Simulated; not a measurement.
# AlClH6Si2: one molecule under many settings

How do the results and run time of AlClH6Si2 respond when the settings are drawn wide?

Method: the settings change from run to run; program: unnamed code, Gaussian basis.

## Step 1: The molecule

The structure was relaxed beforehand with PBE0-D4 in a triple-zeta def2 set.

SMILES `[AlH2][SiH2][SiH2]Cl`, 10 atoms, charge 0, spin multiplicity 1.

Atoms are counted from 1 here; the program's logs count them from 0.

Bond lengths: Al1–Si2 2.475 Å, Al1–H5 1.586 Å, Al1–H6 1.587 Å, Si2–Si3 2.335 Å, Si2–H7 1.490 Å, Si2–H8 1.489 Å, Si3–Cl4 2.160 Å, Si3–H9 1.484 Å, Si3–H10 1.484 Å. Angles: Si2–Al1–H5 117.9°, Si2–Al1–H6 117.0°, H5–Al1–H6 122.3°, Al1–Si2–Si3 87.3°, Al1–Si2–H7 120.4°, Al1–Si2–H8 121.2°, Si3–Si2–H7 107.5°, Si3–Si2–H8 107.8°, H7–Si2–H8 108.6°, Si2–Si3–Cl4 97.7°, Si2–Si3–H9 119.5°, Si2–Si3–H10 120.8°, Cl4–Si3–H9 102.9°, Cl4–Si3–H10 102.8°, H9–Si3–H10 108.9°.

## Step 2: wB97/cc-pVTZ-DK

Set apart from the defaults: charge +1, multiplicity 2, coordinates scaled by 0.96, a grid of angular degree 23.

Input file in.yaml:

```yaml
crystal:
  periodic: [false, false, false]
  atoms:
    - {symbol: Al, position_ang: [-1.312320, 0.671793, -0.958046]}
    - {symbol: Si, position_ang: [-0.320047, -1.247215, 0.031657]}
    - {symbol: Si, position_ang: [1.291957, 0.111733, 0.793679]}
    - {symbol: Cl, position_ang: [0.625143, 1.860533, -0.098629]}
    - {symbol: H, position_ang: [-1.123391, 0.879300, -2.454707]}
    - {symbol: H, position_ang: [-2.425239, 1.356112, -0.175212]}
    - {symbol: H, position_ang: [0.306287, -2.241223, -0.783762]}
    - {symbol: H, position_ang: [-0.917240, -1.892927, 1.159074]}
    - {symbol: H, position_ang: [1.326385, 0.452518, 2.176760]}
    - {symbol: H, position_ang: [2.628336, 0.000132, 0.311967]}
basis:
  gaussian: {orbitals: cc-pVTZ-DK, final_grid: {core_spheres: 8, valence_spheres: 7, degree: 23}}
total_charge: 1
magnetization: {spin_polarized: true, initial_magnetization: 1}
hamiltonian: {xc: {name: wB97}}
output: {forces: true}
```

Command:

```bash
> dft run in.yaml --threads 2 --pin off --events-out ev --progress --plain --max-ram 4352MiB
```

The log of the run (excerpt; [...] marks lines left out):

```text
Functional definition: wB97
  name "wB97"
  cite "Chai & Head-Gordon, J. Chem. Phys. 128, 084106 (2008) doi:10.1063/1.2834918"
  cite "Becke, J. Chem. Phys. 107, 8554 (1997) doi:10.1063/1.475007"
[...]
  # The coefficients of nought are those of the uniform gas.
[...]
      + integral(e_c_pw_opposite_spin*poly(b97_u_opposite, 1, cos1, cos2, cos3, cos4))
1446 factors; their error is unknown
490 factors; integrals over basis functions are off by at most 2.8e-5 eV
[...]
mean field -35048.60013953 eV, -1288.0122983333 hartree, gradient 5.2e-5 eV, S^2 0.759528; 0 other end points of the search recorded, 0 dependent functions left out
[...]
reference -35048.60012630 eV, -1288.0122978472 hartree; 32, 31 occupied and 188, 189 virtual orbitals, 1446 factors
Total energy: -35048.60012630 eV, -1288.0122978472 hartree
Relativity: scalar
Atom 0 at    -1.312320     0.671793    -0.958046 Å, force    -0.489903     2.500767    -0.804855 eV/Å
Atom 1 at    -0.320047    -1.247215     0.031657 Å, force     0.481403    -2.772947     0.846755 eV/Å
Atom 2 at     1.291957     0.111733     0.793679 Å, force     0.714081     1.439884     0.230364 eV/Å
Atom 3 at     0.625143     1.860533    -0.098629 Å, force    -0.239347     1.221771    -0.489948 eV/Å
Atom 4 at    -1.123391     0.879300    -2.454707 Å, force     0.358343    -0.517976    -0.766577 eV/Å
Atom 5 at    -2.425239     1.356112    -0.175212 Å, force    -0.539707    -0.189517     0.806224 eV/Å
Atom 6 at     0.306287    -2.241223    -0.783762 Å, force     0.114371    -0.611628    -0.988846 eV/Å
Atom 7 at    -0.917240    -1.892927     1.159074 Å, force    -0.913145    -0.321731     0.649355 eV/Å
Atom 8 at     1.326385     0.452518     2.176760 Å, force    -0.338459    -0.150469     1.131514 eV/Å
Atom 9 at     2.628336     0.000132     0.311967 Å, force     0.852363    -0.598154    -0.613987 eV/Å
Dipole moment:    -0.048584    -0.647796     0.116447 e Å
```

Wall time 11 s (2 threads of Arm Neoverse V2, shared host); peak memory 0.54 GiB.

Largest force 2.939 eV/Å, ⟨S²⟩ 0.760.

## Step 3: MP2/x2c-TZVPPall

This run has charge -1, multiplicity 2, high accuracy.

Input file in.yaml:

```yaml
crystal:
  periodic: [false, false, false]
  atoms:
    - {symbol: Al, position_ang: [-1.367000, 0.699784, -0.997965]}
    - {symbol: Si, position_ang: [-0.333382, -1.299182, 0.032976]}
    - {symbol: Si, position_ang: [1.345789, 0.116388, 0.826749]}
    - {symbol: Cl, position_ang: [0.651191, 1.938055, -0.102738]}
    - {symbol: H, position_ang: [-1.170199, 0.915937, -2.556986]}
    - {symbol: H, position_ang: [-2.526291, 1.412616, -0.182512]}
    - {symbol: H, position_ang: [0.319049, -2.334608, -0.816419]}
    - {symbol: H, position_ang: [-0.955458, -1.971799, 1.207369]}
    - {symbol: H, position_ang: [1.381651, 0.471373, 2.267458]}
    - {symbol: H, position_ang: [2.737850, 0.000137, 0.324966]}
basis:
  gaussian: {orbitals: x2c-TZVPPall}
total_charge: -1
magnetization: {spin_polarized: true, initial_magnetization: 1}
hamiltonian: {xc: {name: HF}}
correlation: {method: mp2}
accuracy: high
output: {forces: true}
```

The command is unchanged.

The log of the run (excerpt; [...] marks lines left out):

```text
Functional definition: HF
  name "HF"
  cite "Fock, Z. Phys. 61, 126 (1930) doi:10.1007/BF01340294"
  parent pbe
[...]
4281 factors; integrals over basis functions are off by at most 2.6e-8 eV
[...]
mean field -34989.94232197 eV, -1285.8566632978 hartree, gradient 2.9e-8 eV, S^2 0.785484; 7 other end points of the search recorded, 0 dependent functions left out
20 core orbitals not correlated: weight in the atoms' cores, before any rotation towards them, 1.000 or more for the frozen orbitals, at most 0.000 for the correlated occupied ones
reference -34989.94232197 eV, -1285.8566632978 hartree; 13, 12 occupied and 219, 220 virtual orbitals, 4281 factors
second order -15.12049421 eV of doubles, -0.00000000 eV of singles
[...]
Total energy: -35005.06281618 eV, -1286.4123312108 hartree
Relativity: scalar
Atom 0 at    -1.367000     0.699784    -0.997965 Å, force    -0.419448    -0.778422    -0.093166 eV/Å
Atom 1 at    -0.333382    -1.299182     0.032976 Å, force    -0.166881     0.451125    -0.179475 eV/Å
Atom 2 at     1.345789     0.116388     0.826749 Å, force     0.732213    -1.692816     0.897082 eV/Å
Atom 3 at     0.651191     1.938055    -0.102738 Å, force    -0.100238     1.075183    -0.367416 eV/Å
Atom 4 at    -1.170199     0.915937    -2.556986 Å, force     0.041879     0.182260    -0.085616 eV/Å
Atom 5 at    -2.526291     1.412616    -0.182512 Å, force    -0.027287     0.189773     0.014837 eV/Å
Atom 6 at     0.319049    -2.334608    -0.816419 Å, force    -0.022496     0.019023     0.039586 eV/Å
Atom 7 at    -0.955458    -1.971799     1.207369 Å, force     0.027982     0.003983    -0.044435 eV/Å
Atom 8 at     1.381651     0.471373     2.267458 Å, force    -0.025369     0.259057    -0.097176 eV/Å
Atom 9 at     2.737850     0.000137     0.324966 Å, force    -0.040355     0.290835    -0.084222 eV/Å
Dipole moment:     0.508731     0.114896     0.266196 e Å
```

Wall time 2.6 min (2 threads of Arm Neoverse V2, shared host); peak memory 2.2 GiB.

Largest force 2.051 eV/Å, ⟨S²⟩ 0.785.

## Step 4: BCCD(T)/6-31G

Edit in.yaml of step 3 so:

```diff
@@ -14,8 +14,4 @@
 basis:
-  gaussian: {orbitals: x2c-TZVPPall}
-total_charge: -1
-magnetization: {spin_polarized: true, initial_magnetization: 1}
+  gaussian: {orbitals: 6-31G}
 hamiltonian: {xc: {name: HF}}
-correlation: {method: mp2}
-accuracy: high
-output: {forces: true}
+correlation: {method: bccd_t}
```

Same command.

The log of the run (excerpt; [...] marks lines left out):

```text
Functional definition: HF
  name "HF"
  cite "Fock, Z. Phys. 61, 126 (1930) doi:10.1007/BF01340294"
  parent pbe
[...]
750 factors; integrals over basis functions are off by at most 1.8e-4 eV
[...]
mean field -34901.48230358 eV, -1282.6058175821 hartree, gradient 1.1e-6 eV, S^2 0.000000; 0 other end points of the search recorded, 0 dependent functions left out
20 core orbitals not correlated: weight in the atoms' cores, before any rotation towards them, 1.000 or more for the frozen orbitals, at most 0.000 for the correlated occupied ones
reference -34901.48230358 eV, -1282.6058175821 hartree; 12, 12 occupied and 32, 32 virtual orbitals, 750 factors
second order -4.96115918 eV of doubles, -0.00000000 eV of singles
cycle   1  -5.87672854 eV  change   -9.2e-1 eV  update   8.6e-2
[...]
cycle   8  -6.29610237 eV  change   -2.5e-5 eV  update   2.0e-5
perturbative correction -0.13621483 eV, -0.0050058026 hartree
Total energy: -34907.91462078 eV, -1282.8422008794 hartree
```

Run time: 1 s. Hardware: 2 threads of Arm Neoverse V2, shared host.

## Step 5: PBE-QIDH/cc-pVTZ-DK

Set apart from the defaults: atoms shaken by 0.03 Å, finite nuclei.

Input file in.yaml:

```yaml
crystal:
  periodic: [false, false, false]
  atoms:
    - {symbol: Al, position_ang: [-1.392895, 0.654913, -1.016047]}
    - {symbol: Si, position_ang: [-0.377836, -1.273883, 0.010014]}
    - {symbol: Si, position_ang: [1.323987, 0.100402, 0.865639]}
    - {symbol: Cl, position_ang: [0.659165, 1.924323, -0.092210]}
    - {symbol: H, position_ang: [-1.155066, 0.949376, -2.578088]}
    - {symbol: H, position_ang: [-2.504184, 1.456111, -0.165601]}
    - {symbol: H, position_ang: [0.310101, -2.327527, -0.848996]}
    - {symbol: H, position_ang: [-0.979132, -1.941398, 1.203648]}
    - {symbol: H, position_ang: [1.388962, 0.457655, 2.283282]}
    - {symbol: H, position_ang: [2.743871, 0.043549, 0.345675]}
basis:
  gaussian: {orbitals: cc-pVTZ-DK, nuclear_model: gaussian}
hamiltonian: {xc: {name: PBE-QIDH}}
```

Launched as before.

The log of the run (excerpt; [...] marks lines left out):

```text
Functional definition: PBE-QIDH
  name "PBE-QIDH"
  cite "Brémond, Sancho-García, Pérez-Jiménez & Adamo, J. Chem. Phys. 141, 031101 (2014) doi:10.1063/1.4890314"
  cite "Perdew, Burke & Ernzerhof, Phys. Rev. Lett. 77, 3865 (1996) doi:10.1103/PhysRevLett.77.3865"
[...]
1281 factors; integrals over basis functions are off by at most 1.4e-3 eV
[...]
mean field -35029.39371361 eV, -1287.3064751994 hartree, gradient 5.4e-6 eV, S^2 0.000000; 0 other end points of the search recorded, 0 dependent functions left out
20 core orbitals not correlated: weight in the atoms' cores, before any rotation towards them, 1.000 or more for the frozen orbitals, at most 0.000 for the correlated occupied ones
reference -35029.39373019 eV, -1287.3064758085 hartree; 12, 12 occupied and 188, 188 virtual orbitals, 1281 factors
second order -16.31396206 eV of doubles, -0.00000000 eV of singles
Total energy: -35034.83171754 eV, -1287.5063181577 hartree
Relativity: scalar
```

It took 11 s on 2 threads of Arm Neoverse V2, shared host; peak memory 0.55 GiB.

## Step 6: B97M-V/STO-3G

Options: unrestricted orbitals, atoms shaken by 0.15 Å, the search for lower states set to full.

Input file in.yaml:

```yaml
crystal:
  periodic: [false, false, false]
  atoms:
    - {symbol: Al, position_ang: [-1.511783, 0.556946, -1.069686]}
    - {symbol: Si, position_ang: [-0.604394, -1.493545, 0.044426]}
    - {symbol: Si, position_ang: [1.357671, 0.087082, 0.781593]}
    - {symbol: Cl, position_ang: [0.468847, 1.947106, -0.138320]}
    - {symbol: H, position_ang: [-1.149505, 0.961598, -2.745022]}
    - {symbol: H, position_ang: [-2.436668, 1.210343, -0.197712]}
    - {symbol: H, position_ang: [0.533236, -2.368910, -0.841589]}
    - {symbol: H, position_ang: [-1.115271, -1.853843, 1.157394]}
    - {symbol: H, position_ang: [1.512501, 0.620692, 2.147719]}
    - {symbol: H, position_ang: [2.601080, 0.101593, 0.234970]}
basis:
  gaussian: {orbitals: STO-3G}
magnetization: {spin_polarized: true, initial_magnetization: 0}
hamiltonian: {xc: {name: B97M-V}}
scf: {lower_state_search: full}
```

The command is unchanged.

The log of the run (excerpt; [...] marks lines left out):

```text
Functional definition: B97M-V
  name "B97M-V"
  cite "Mardirossian & Head-Gordon, J. Chem. Phys. 142, 074111 (2015) doi:10.1063/1.4907719"
  cite "Becke, J. Chem. Phys. 107, 8554 (1997) doi:10.1063/1.475007"
  cite "Vydrov & Van Voorhis, J. Chem. Phys. 133, 244103 (2010) doi:10.1063/1.3521275"
  # Of w^i u^j: cxij and so on, Table III.
[...]
  gx(w, u) = cx00 + cx01*u + cx02*u^2 + (cx10 + cx11*u)*w
  gss(w, u) = css00 + css02*u^2 + css10*w + (css32*w^3 + css42*w^4)*u^2
  gos(w, u) = cos00 + cos01*u + cos03*u^3 + cos10*w + cos32*w^3*u^2
[...]
      + integral(e_c_pw_mod_opposite_spin*gos(b97_w_opposite, b97_u_opposite)) + vv10(b, c)
467 factors; integrals over basis functions are off by at most 6.0e-5 eV
[...]
mean field -34570.01869392 eV, -1270.4247546014 hartree, gradient 1.3e-5 eV, S^2 0.000000; 0 other end points of the search recorded, 0 dependent functions left out
reference -34570.01873484 eV, -1270.4247561051 hartree; 32, 32 occupied and 10, 10 virtual orbitals, 467 factors
Total energy: -34570.01873484 eV, -1270.4247561051 hartree
```

It took 7.5 s on 2 threads of Arm Neoverse V2, shared host; peak memory 0.3 GiB.

⟨S²⟩ 0.000.

(Part 1 of 2 ends here.)
